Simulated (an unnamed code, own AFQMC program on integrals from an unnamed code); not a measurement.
# The titanium atom (triplet): quantum Monte Carlo beside coupled cluster, def2-TZVPP

Aim: compute the titanium atom (triplet) with auxiliary-field quantum Monte Carlo on the same integrals as coupled cluster, and set the energies side by side.

Computed with the unnamed code, Gaussian basis, and an in-house AFQMC program on its integrals; all values are calculated. Level: def2-TZVPP, frozen cores.

The runs, in order: Full CI; PBE (unrestricted); CCSD(T) on UHF; r2SCAN (unrestricted); PBE0 (unrestricted); B3LYP (unrestricted); wB97M-V (unrestricted); B2PLYP (unrestricted); Full CI; Full CI (quintet); CCSDT(Q) on UHF; Phaseless AFQMC, CISD trial on UHF; Phaseless AFQMC, single-determinant trial on UHF.

1 further run of the same task is left out (it didn't finish).

### 1 The atom

A free atom, in its lowest state of this spin that the program finds.

1 atom, charge 0, spin multiplicity 3.

### 2 Full CI

The input, in.yaml:

```yaml
crystal:
  periodic: [false, false, false]
  atoms:
    - {symbol: Ti, position_ang: [0.000000, 0.000000, 0.000000]}
basis:
  gaussian: {orbitals: def2-TZVPP}
magnetization: {spin_polarized: false, initial_magnetization: 2}
correlation: {method: fci, electrons: outside_noble_gas}
```

Started as:

```bash
dft run in.yaml --threads 1 --pin off --events-out ev --progress --plain --max-ram 16896MiB --backend cuda --devices 0, --max-vram 18GiB
```

Log:

```text
Functional definition: HF
  name "HF"
  cite "Fock, Z. Phys. 61, 126 (1930) doi:10.1007/BF01340294"
  parent pbe
  exchange = exact_x
  correlation = 0
700 factors; integrals over basis functions are off by at most 2.8e-8 eV
mean field evaluation 1: about -23083.9137 eV, gradient 1.2e1 eV
mean field evaluation 2: about -23083.9137 eV, gradient 1.2e1 eV
mean field evaluation 4: about -23085.7834 eV, gradient 5.6e0 eV
mean field evaluation 8: about -23085.9059 eV, gradient 4.8e-1 eV
mean field evaluation 16: about -23085.9292 eV, gradient 2.9e-6 eV
mean field evaluation 32: about -23085.6227 eV, gradient 3.0e-1 eV
mean field evaluation 64: about -23085.9192 eV, gradient 1.9e0 eV
mean field evaluation 96: about -23083.7607 eV, gradient 5.6e0 eV
mean field evaluation 128: about -23084.7332 eV, gradient 4.2e-3 eV
mean field evaluation 160: about -23085.3699 eV, gradient 5.3e0 eV
mean field evaluation 192: about -23085.9292 eV, gradient 1.2e-5 eV
mean field -23085.92916821 eV, -848.3922487269 hartree, gradient 3.7e-6 eV, S^2 2.000000; 13 other end points of the search recorded, 0 dependent functions left out
mean field evaluation 224: about -23086.0638 eV, gradient 1.7e-2 eV
mean field evaluation 256: about -23085.7474 eV, gradient 3.6e-4 eV
mean field evaluation 288: about -23085.7549 eV, gradient 3.6e-2 eV
mean field evaluation 320: about -23086.0557 eV, gradient 1.9e0 eV
determinant -23085.92916821 eV, -848.3922487269 hartree, with singles and doubles -23087.39621339 eV, -848.4461616430 hartree
determinant -23085.62345981 eV, -848.3810141502 hartree, with singles and doubles -23087.19965910 eV, -848.4389384058 hartree
determinant -23084.73318182 eV, -848.3482970377 hartree, with singles and doubles -23086.55242579 eV, -848.4151530207 hartree
determinant -23085.92916821 eV, -848.3922487269 hartree, with singles and doubles -23087.36737917 eV, -848.4451020047 hartree
determinant -23085.62345981 eV, -848.3810141502 hartree, with singles and doubles -23087.27400095 eV, -848.4416704185 hartree
9 core orbitals not correlated: weight in the atoms' cores, before any rotation towards them, 1.000 or more for the frozen orbitals, at most 0.000 for the correlated occupied ones
reference -23085.92916821 eV, -848.3922487269 hartree; 3, 1 occupied and 52, 54 virtual orbitals, 700 factors
state -23087.43704352 eV, -848.4476621226 hartree
Total energy: -23087.43704352 eV, -848.4476621226 hartree
```

Wall time 93 s (1 × NVIDIA H100 80GB HBM3 with 1 thread of AMD EPYC 7R13 (Zen 3), shared host).

From the report: 275,202 determinants, symmetry B2g.

### 3 PBE (unrestricted)

The input, in.yaml:

```yaml
crystal:
  periodic: [false, false, false]
  atoms:
    - {symbol: Ti, position_ang: [0.000000, 0.000000, 0.000000]}
basis:
  gaussian: {orbitals: def2-TZVPP}
magnetization: {spin_polarized: true, initial_magnetization: 2}
hamiltonian: {xc: {name: PBE}}
output: {orbitals: {seedname: orbitals}}
```

Started as:

```bash
dft run in.yaml --threads 1 --pin off --events-out ev --progress --plain --max-ram 5632MiB --backend cpu
```

Log:

```text
Functional definition: PBE
  name "PBE"
  cite "Perdew, Burke & Ernzerhof, Phys. Rev. Lett. 77, 3865 (1996) doi:10.1103/PhysRevLett.77.3865"
  parent pbe
  parameter kappa = 0.804
  parameter beta = 0.06672455060314922
  exchange = pbe_x(kappa = kappa, mu = beta*pi^2/3)
  correlation = pbe_c(beta = beta)
432 factors; their error is unknown
mean field evaluation 1: about -23086.3921 eV, gradient 6.1e1 eV
mean field evaluation 2: about -23043.4963 eV, gradient 1.1e2 eV
mean field evaluation 4: about -23103.9869 eV, gradient 1.4e1 eV
mean field evaluation 8: about -23104.3340 eV, gradient 1.2e1 eV
mean field evaluation 16: about -23105.3762 eV, gradient 1.5e-2 eV
mean field evaluation 32: about -23105.4006 eV, gradient 3.2e-6 eV
mean field evaluation 64: about -23104.5742 eV, gradient 8.6e-1 eV
mean field evaluation 96: about -23105.3021 eV, gradient 4.9e-3 eV
mean field evaluation 128: about -23105.3859 eV, gradient 9.8e-1 eV
mean field evaluation 160: about -23105.3937 eV, gradient 3.1e-1 eV
mean field evaluation 192: about -23105.4006 eV, gradient 1.9e-4 eV
mean field evaluation 224: about -23103.1110 eV, gradient 1.7e1 eV
mean field evaluation 256: about -23105.3530 eV, gradient 2.6e0 eV
mean field evaluation 288: about -23105.4007 eV, gradient 1.0e-1 eV
mean field evaluation 320: about -23105.3762 eV, gradient 2.9e-2 eV
mean field evaluation 352: about -23102.7361 eV, gradient 1.7e1 eV
mean field evaluation 384: about -23105.3770 eV, gradient 2.6e-1 eV
mean field evaluation 416: about -23105.1795 eV, gradient 2.2e0 eV
mean field evaluation 448: about -23105.4008 eV, gradient 2.2e-1 eV
mean field -23105.40059615 eV, -849.1078105054 hartree, gradient 3.8e-6 eV, S^2 2.479135; 31 other end points of the search recorded, 0 dependent functions left out
reference -23105.40062101 eV, -849.1078114191 hartree; 12, 10 occupied and 52, 54 virtual orbitals, 432 factors
Total energy: -23105.40062101 eV, -849.1078114191 hartree
```

Run time: 27 s. Hardware: 1 thread of AMD EPYC 7R13 (Zen 3), shared host.

From the report: ⟨S²⟩ of the determinant 2.479 (pure triplet: 2.00).

### 4 CCSD(T) on UHF

Changes to in.yaml since step 3:

```diff
@@ -7,3 +7,2 @@
 magnetization: {spin_polarized: true, initial_magnetization: 2}
-hamiltonian: {xc: {name: PBE}}
-output: {orbitals: {seedname: orbitals}}
+correlation: {method: ccsd_t, electrons: outside_noble_gas, hamiltonian_folder: ham}
```

Started as:

```bash
dft run in.yaml --threads 1 --pin off --events-out ev --progress --plain --max-ram 16896MiB --backend cuda --devices 0, --max-vram 18GiB
```

Log:

```text
Functional definition: HF
  name "HF"
  cite "Fock, Z. Phys. 61, 126 (1930) doi:10.1007/BF01340294"
  parent pbe
  exchange = exact_x
  correlation = 0
434 factors; integrals over basis functions are off by at most 1.8e-4 eV
mean field evaluation 1: about -23084.4103 eV, gradient 1.1e1 eV
mean field evaluation 2: about -23084.4109 eV, gradient 1.1e1 eV
mean field evaluation 4: about -23085.9148 eV, gradient 2.0e0 eV
mean field evaluation 8: about -23086.0659 eV, gradient 3.5e-1 eV
mean field evaluation 16: about -23086.0641 eV, gradient 3.3e-6 eV
mean field evaluation 32: about -23084.7875 eV, gradient 1.5e-1 eV
mean field evaluation 64: about -23086.0641 eV, gradient 3.1e-5 eV
mean field evaluation 96: about -23086.0641 eV, gradient 4.2e-4 eV
mean field evaluation 128: about -23086.0537 eV, gradient 2.0e0 eV
mean field evaluation 160: about -23086.0584 eV, gradient 1.2e-1 eV
mean field evaluation 192: about -23086.0641 eV, gradient 8.0e-4 eV
mean field evaluation 224: about -23085.8030 eV, gradient 2.4e0 eV
mean field evaluation 256: about -23086.0641 eV, gradient 3.3e-6 eV
mean field evaluation 288: about -23085.1722 eV, gradient 2.0e0 eV
mean field evaluation 320: about -23083.5437 eV, gradient 4.2e0 eV
mean field evaluation 352: about -23084.7897 eV, gradient 6.3e-3 eV
mean field evaluation 384: about -23084.1223 eV, gradient 2.5e0 eV
mean field evaluation 416: about -23085.7008 eV, gradient 1.8e0 eV
mean field evaluation 448: about -23085.7474 eV, gradient 9.0e-3 eV
mean field evaluation 480: about -23085.9578 eV, gradient 1.7e0 eV
mean field evaluation 512: about -23084.7741 eV, gradient 2.8e-1 eV
mean field evaluation 544: about -23084.8443 eV, gradient 2.8e-2 eV
mean field evaluation 576: about -23084.5418 eV, gradient 3.7e-2 eV
mean field evaluation 608: about -23084.7301 eV, gradient 7.0e-1 eV
mean field evaluation 640: about -23084.1960 eV, gradient 1.9e-1 eV
mean field evaluation 672: about -23084.1624 eV, gradient 1.9e-1 eV
mean field evaluation 704: about -23084.1609 eV, gradient 9.0e-4 eV
mean field evaluation 736: about -23084.1045 eV, gradient 5.9e-1 eV
mean field evaluation 768: about -23084.1066 eV, gradient 2.1e-3 eV
mean field evaluation 800: about -23083.8916 eV, gradient 4.1e0 eV
mean field evaluation 832: about -23083.0165 eV, gradient 3.1e-1 eV
mean field evaluation 864: about -23082.9109 eV, gradient 3.1e-4 eV
mean field evaluation 896: about -23083.7222 eV, gradient 2.2e-3 eV
mean field evaluation 928: about -23082.9416 eV, gradient 9.6e-4 eV
mean field -23086.06410262 eV, -848.3972074750 hartree, gradient 3.3e-6 eV, S^2 2.007995; 29 other end points of the search recorded, 0 dependent functions left out
determinant -23086.06410262 eV, -848.3972074750 hartree, with singles and doubles -23087.51141072 eV, -848.4503950668 hartree
determinant -23085.74740569 eV, -848.3855690775 hartree, with singles and doubles -23087.35835049 eV, -848.4447702069 hartree
determinant -23084.84437461 eV, -848.3523832975 hartree, with singles and doubles -23086.62884577 eV, -848.4179614030 hartree
determinant -23084.78972242 eV, -848.3503748664 hartree, with singles and doubles -23086.11274673 eV, -848.3989951132 hartree
determinant -23084.78972122 eV, -848.3503748225 hartree, with singles and doubles -23086.10733871 eV, -848.3987963720 hartree
determinant -23084.78972111 eV, -848.3503748184 hartree, with singles and doubles -23086.10803022 eV, -848.3988217845 hartree
determinant -23084.54206636 eV, -848.3412736742 hartree, with singles and doubles -23085.98433760 eV, -848.3942761647 hartree
determinant -23084.19770541 eV, -848.3286186427 hartree, with singles and doubles -23085.82301035 eV, -848.3883474974 hartree
determinant -23084.16086836 eV, -848.3272649061 hartree, with singles and doubles -23085.81779585 eV, -848.3881558683 hartree
determinant -23084.10662438 eV, -848.3252714765 hartree, with singles and doubles -23085.74825993 eV, -848.3856004704 hartree
determinant -23083.72224949 eV, -848.3111459598 hartree, with singles and doubles -23085.27170831 eV, -848.3680875211 hartree
determinant -23083.44153294 eV, -848.3008298170 hartree, with singles and doubles -23085.10120839 eV, -848.3618217648 hartree
determinant -23083.26772844 eV, -848.2944426195 hartree, with singles and doubles -23085.01762693 eV, -848.3587502026 hartree
determinant -23083.22805263 eV, -848.2929845603 hartree, with singles and doubles -23084.97810000 eV, -848.3572976150 hartree
determinant -23083.02444853 eV, -848.2855022475 hartree, with singles and doubles -23084.83230234 eV, -848.3519396496 hartree
determinant -23082.94162856 eV, -848.2824586697 hartree, with singles and doubles -23084.91252434 eV, -848.3548877539 hartree
determinant -23082.91091105 eV, -848.2813298221 hartree, with singles and doubles -23084.77633345 eV, -848.3498828307 hartree
determinant -23086.06410262 eV, -848.3972074750 hartree, with singles and doubles -23087.47965930 eV, -848.4492282235 hartree
determinant -23085.74740569 eV, -848.3855690775 hartree, with singles and doubles -23087.35121224 eV, -848.4445078810 hartree
9 core orbitals not correlated: weight in the atoms' cores, before any rotation towards them, 0.999 or more for the frozen orbitals, at most 0.000 for the correlated occupied ones
reference -23086.06410262 eV, -848.3972074750 hartree; 3, 1 occupied and 52, 54 virtual orbitals, 434 factors
second order -1.06973237 eV of doubles, -0.00000000 eV of singles
cycle   1  -1.41555827 eV  change   -1.6e-6 eV  update   5.4e-6
cycle   2  -1.41556004 eV  change   -1.8e-6 eV  update   4.7e-6
perturbative correction -0.04780644 eV, -0.0017568543 hartree
Total energy: -23087.52746910 eV, -848.4509852012 hartree
```

It took 47 s on 1 × NVIDIA H100 80GB HBM3 with 1 thread of AMD EPYC 7R13 (Zen 3), shared host.

From the report: ⟨S²⟩ of the determinant 2.008 (pure triplet: 2.00); correlation -1.4634 eV; T1 0.024; largest double amplitude 0.13.

This run also writes the integrals to the folder ham.

### 5 r2SCAN (unrestricted)

Changes to in.yaml since step 4:

```diff
@@ -7,2 +7,2 @@
 magnetization: {spin_polarized: true, initial_magnetization: 2}
-correlation: {method: ccsd_t, electrons: outside_noble_gas, hamiltonian_folder: ham}
+hamiltonian: {xc: {name: r2SCAN}}
```

Started as:

```bash
dft run in.yaml --threads 1 --pin off --events-out ev --progress --plain --max-ram 5632MiB --backend cpu
```

Log:

```text
Functional definition: r2SCAN
  name "r2SCAN"
  cite "Furness, Kaplan, Ning, Perdew & Sun, J. Phys. Chem. Lett. 11, 8208 (2020) doi:10.1021/acs.jpclett.0c02405"
  cite "Furness, Kaplan, Ning, Perdew & Sun, J. Phys. Chem. Lett. 11, 9248 (2020) doi:10.1021/acs.jpclett.0c03077"
  parent r2scan
  parameter k0 = 0.174
  parameter k1 = 0.065
  parameter a1 = 4.9479
  exchange = r2scan_x(k0 = k0, k1 = k1, a1 = a1)
  correlation = r2scan_c
432 factors; their error is unknown
mean field evaluation 1: about -23092.2090 eV, gradient 5.9e1 eV
mean field evaluation 2: about -23054.8203 eV, gradient 1.1e2 eV
mean field evaluation 4: about -23110.1390 eV, gradient 9.5e0 eV
mean field evaluation 8: about -23110.6859 eV, gradient 4.7e-1 eV
mean field evaluation 16: about -23110.6875 eV, gradient 3.0e-3 eV
mean field evaluation 32: about -23110.7306 eV, gradient 1.0e-4 eV
mean field evaluation 64: about -23110.5995 eV, gradient 4.2e-6 eV
mean field evaluation 96: about -23110.4266 eV, gradient 4.0e0 eV
mean field evaluation 128: about -23108.7231 eV, gradient 1.6e1 eV
mean field evaluation 160: about -23110.7305 eV, gradient 4.1e-6 eV
mean field evaluation 192: about -23108.4857 eV, gradient 1.6e1 eV
mean field evaluation 224: about -23110.0396 eV, gradient 2.5e0 eV
mean field evaluation 256: about -23110.7306 eV, gradient 7.3e-5 eV
mean field evaluation 288: about -23110.2913 eV, gradient 6.9e0 eV
mean field evaluation 320: about -23110.1776 eV, gradient 5.4e0 eV
mean field evaluation 352: about -23110.7305 eV, gradient 2.4e-4 eV
mean field evaluation 384: about -23109.0833 eV, gradient 1.2e1 eV
mean field evaluation 416: about -23110.6484 eV, gradient 3.3e0 eV
mean field evaluation 448: about -23110.7305 eV, gradient 7.0e-6 eV
mean field evaluation 480: about -23110.7306 eV, gradient 2.7e-4 eV
mean field evaluation 512: about -23110.6836 eV, gradient 2.3e0 eV
mean field evaluation 544: about -23110.4209 eV, gradient 2.4e0 eV
mean field evaluation 576: about -23110.7305 eV, gradient 1.7e-5 eV
mean field -23110.73060858 eV, -849.3036848494 hartree, gradient 8.2e-6 eV, S^2 2.557849; 48 other end points of the search recorded, 0 dependent functions left out
reference -23110.73063349 eV, -849.3036857649 hartree; 12, 10 occupied and 52, 54 virtual orbitals, 432 factors
Total energy: -23110.73063349 eV, -849.3036857649 hartree
```

Run time: 71 s. Hardware: 1 thread of AMD EPYC 7R13 (Zen 3), shared host.

From the report: ⟨S²⟩ of the determinant 2.558 (pure triplet: 2.00). The determinant is far from a pure spin state, so its energy mixes those of several spin states (harmless only where they are near-degenerate, as at dissociation).

### 6 PBE0 (unrestricted)

Changes to in.yaml since step 5:

```diff
@@ -7,2 +7,3 @@
 magnetization: {spin_polarized: true, initial_magnetization: 2}
-hamiltonian: {xc: {name: r2SCAN}}
+hamiltonian: {xc: {name: PBE0}}
+output: {orbitals: {seedname: orbitals}}
```

Same command.

Log:

```text
Functional definition: PBE0
  name "PBE0"
  cite "Adamo & Barone, J. Chem. Phys. 110, 6158 (1999) doi:10.1063/1.478522"
  cite "Perdew, Burke & Ernzerhof, Phys. Rev. Lett. 77, 3865 (1996) doi:10.1103/PhysRevLett.77.3865"
  parent pbe
  parameter a = 0.25
  parameter kappa = 0.804
  parameter beta = 0.06672455060314922
  exchange = (1 - a)*pbe_x(kappa = kappa, mu = beta*pi^2/3) + a*exact_x
  correlation = pbe_c(beta = beta)
512 factors; their error is unknown
mean field evaluation 1: about -23099.7103 eV, gradient 3.2e1 eV
mean field evaluation 2: about -23072.5960 eV, gradient 6.7e1 eV
mean field evaluation 4: about -23105.0733 eV, gradient 1.1e1 eV
mean field evaluation 8: about -23106.2083 eV, gradient 1.2e0 eV
mean field evaluation 16: about -23106.3874 eV, gradient 4.4e-2 eV
mean field evaluation 32: about -23106.3887 eV, gradient 2.0e-3 eV
mean field evaluation 64: about -23105.7475 eV, gradient 8.5e0 eV
mean field -23106.38869231 eV, -849.1441223695 hartree, gradient 1.0e-5 eV, S^2 2.003172; 6 other end points of the search recorded, 0 dependent functions left out
reference -23106.38871102 eV, -849.1441230571 hartree; 12, 10 occupied and 52, 54 virtual orbitals, 512 factors
Total energy: -23106.38871102 eV, -849.1441230571 hartree
```

Run time: 3.9 s. Hardware: 1 thread of AMD EPYC 7R13 (Zen 3), shared host.

From the report: ⟨S²⟩ of the determinant 2.003 (pure triplet: 2.00).

### 7 B3LYP (unrestricted)

Changes to in.yaml since step 6:

```diff
@@ -7,3 +7,2 @@
 magnetization: {spin_polarized: true, initial_magnetization: 2}
-hamiltonian: {xc: {name: PBE0}}
-output: {orbitals: {seedname: orbitals}}
+hamiltonian: {xc: {name: B3LYP}}
```

Launched as before.

Log:

```text
Functional definition: B3LYP
  name "B3LYP"
  cite "Stephens, Devlin, Chabalowski & Frisch, J. Phys. Chem. 98, 11623 (1994) doi:10.1021/j100096a001"
  cite "Becke, Phys. Rev. A 38, 3098 (1988) doi:10.1103/PhysRevA.38.3098"
  cite "Lee, Yang & Parr, Phys. Rev. B 37, 785 (1988) doi:10.1103/PhysRevB.37.785"
  cite "Vosko, Wilk & Nusair, Can. J. Phys. 58, 1200 (1980) doi:10.1139/p80-159"
  parameter a0 = 0.2
  parameter ax = 0.72
  parameter ac = 0.81
  exchange = (1 - a0 - ax)*slater_x + ax*b88_x + a0*exact_x
  correlation = (1 - ac)*vwn_rpa_c + ac*lyp_c
498 factors; their error is unknown
mean field evaluation 1: about -23096.9900 eV, gradient 5.4e1 eV
mean field evaluation 2: about -23057.5196 eV, gradient 1.0e2 eV
mean field evaluation 4: about -23111.8815 eV, gradient 7.8e0 eV
mean field evaluation 8: about -23112.2769 eV, gradient 8.3e-2 eV
mean field evaluation 16: about -23112.2936 eV, gradient 4.8e-2 eV
mean field evaluation 32: about -23107.7715 eV, gradient 6.5e0 eV
mean field evaluation 64: about -23112.3410 eV, gradient 1.1e0 eV
mean field -23112.48049565 eV, -849.3679920130 hartree, gradient 6.1e-6 eV, S^2 2.002343; 9 other end points of the search recorded, 0 dependent functions left out
reference -23112.48063760 eV, -849.3679972297 hartree; 12, 10 occupied and 52, 54 virtual orbitals, 498 factors
Total energy: -23112.48063760 eV, -849.3679972297 hartree
```

Wall time 6 s (1 thread of AMD EPYC 7R13 (Zen 3), shared host).

From the report: ⟨S²⟩ of the determinant 2.002 (pure triplet: 2.00).

### 8 wB97M-V (unrestricted)

Changes to in.yaml since step 7:

```diff
@@ -7,2 +7,3 @@
 magnetization: {spin_polarized: true, initial_magnetization: 2}
-hamiltonian: {xc: {name: B3LYP}}
+hamiltonian: {xc: {name: wB97M-V}}
+output: {orbitals: {seedname: orbitals}}
```

The command is unchanged.

Log:

```text
Functional definition: wB97M-V
  name "wB97M-V"
  cite "Mardirossian & Head-Gordon, J. Chem. Phys. 144, 214110 (2016) doi:10.1063/1.4952647"
  cite "Becke, J. Chem. Phys. 107, 8554 (1997) doi:10.1063/1.475007"
  cite "Vydrov & Van Voorhis, J. Chem. Phys. 133, 244103 (2010) doi:10.1063/1.3521275"
  # Of w^i u^j: cxij and so on, Table III.
  parameter omega = 0.3/bohr
  parameter cx = 0.15
  parameter cx01 = 1.007
  parameter cx10 = 0.259
  parameter css00 = 0.443
  parameter css04 = -1.437
  parameter css10 = -4.535
  parameter css20 = -3.390
  parameter css43 = 4.278
  parameter cos00 = 1.000
  parameter cos10 = 1.358
  parameter cos20 = 2.924
  parameter cos21 = -8.812
  parameter cos60 = -1.390
  parameter cos61 = 9.142
  parameter b = 6.0
  parameter c = 0.01
  gx(w, u) = 1 - cx + cx01*u + cx10*w
  gss(w, u) = css00 + css04*u^4 + css10*w + css20*w^2 + css43*w^4*u^3
  gos(w, u) = cos00 + cos10*w + (cos20 + cos21*u)*w^2 + (cos60 + cos61*u)*w^6
  exchange = spin_sum(e_x_unif_sr(omega)*gx(b97_w, b97_u_x)) + cx*exact_x_sr(omega) + exact_x_lr(omega)
  correlation = spin_sum(e_c_pw_mod_same_spin*gss(b97_w, b97_u_same))
      + integral(e_c_pw_mod_opposite_spin*gos(b97_w_opposite, b97_u_opposite)) + vv10(b, c)
464 factors; their error is unknown
82 factors; integrals over basis functions are off by at most 1.8e-4 eV
mean field evaluation 1: about -23109.5784 eV, gradient 1.0e1 eV
mean field evaluation 2: about -23109.8778 eV, gradient 4.1e0 eV
mean field evaluation 4: about -23110.0059 eV, gradient 9.8e-1 eV
mean field evaluation 8: about -23110.4393 eV, gradient 3.2e0 eV
mean field evaluation 16: about -23110.5548 eV, gradient 1.0e-5 eV
mean field evaluation 32: about -23110.2073 eV, gradient 3.4e0 eV
mean field -23110.55479967 eV, -849.2972239912 hartree, gradient 1.0e-5 eV, S^2 2.001368; 6 other end points of the search recorded, 0 dependent functions left out
reference -23110.55482814 eV, -849.2972250375 hartree; 12, 10 occupied and 52, 54 virtual orbitals, 464 factors
Total energy: -23110.55482814 eV, -849.2972250375 hartree
```

Run time: 11 s. Hardware: 1 thread of AMD EPYC 7R13 (Zen 3), shared host.

From the report: ⟨S²⟩ of the determinant 2.001 (pure triplet: 2.00).

[end of part 1 of 2]
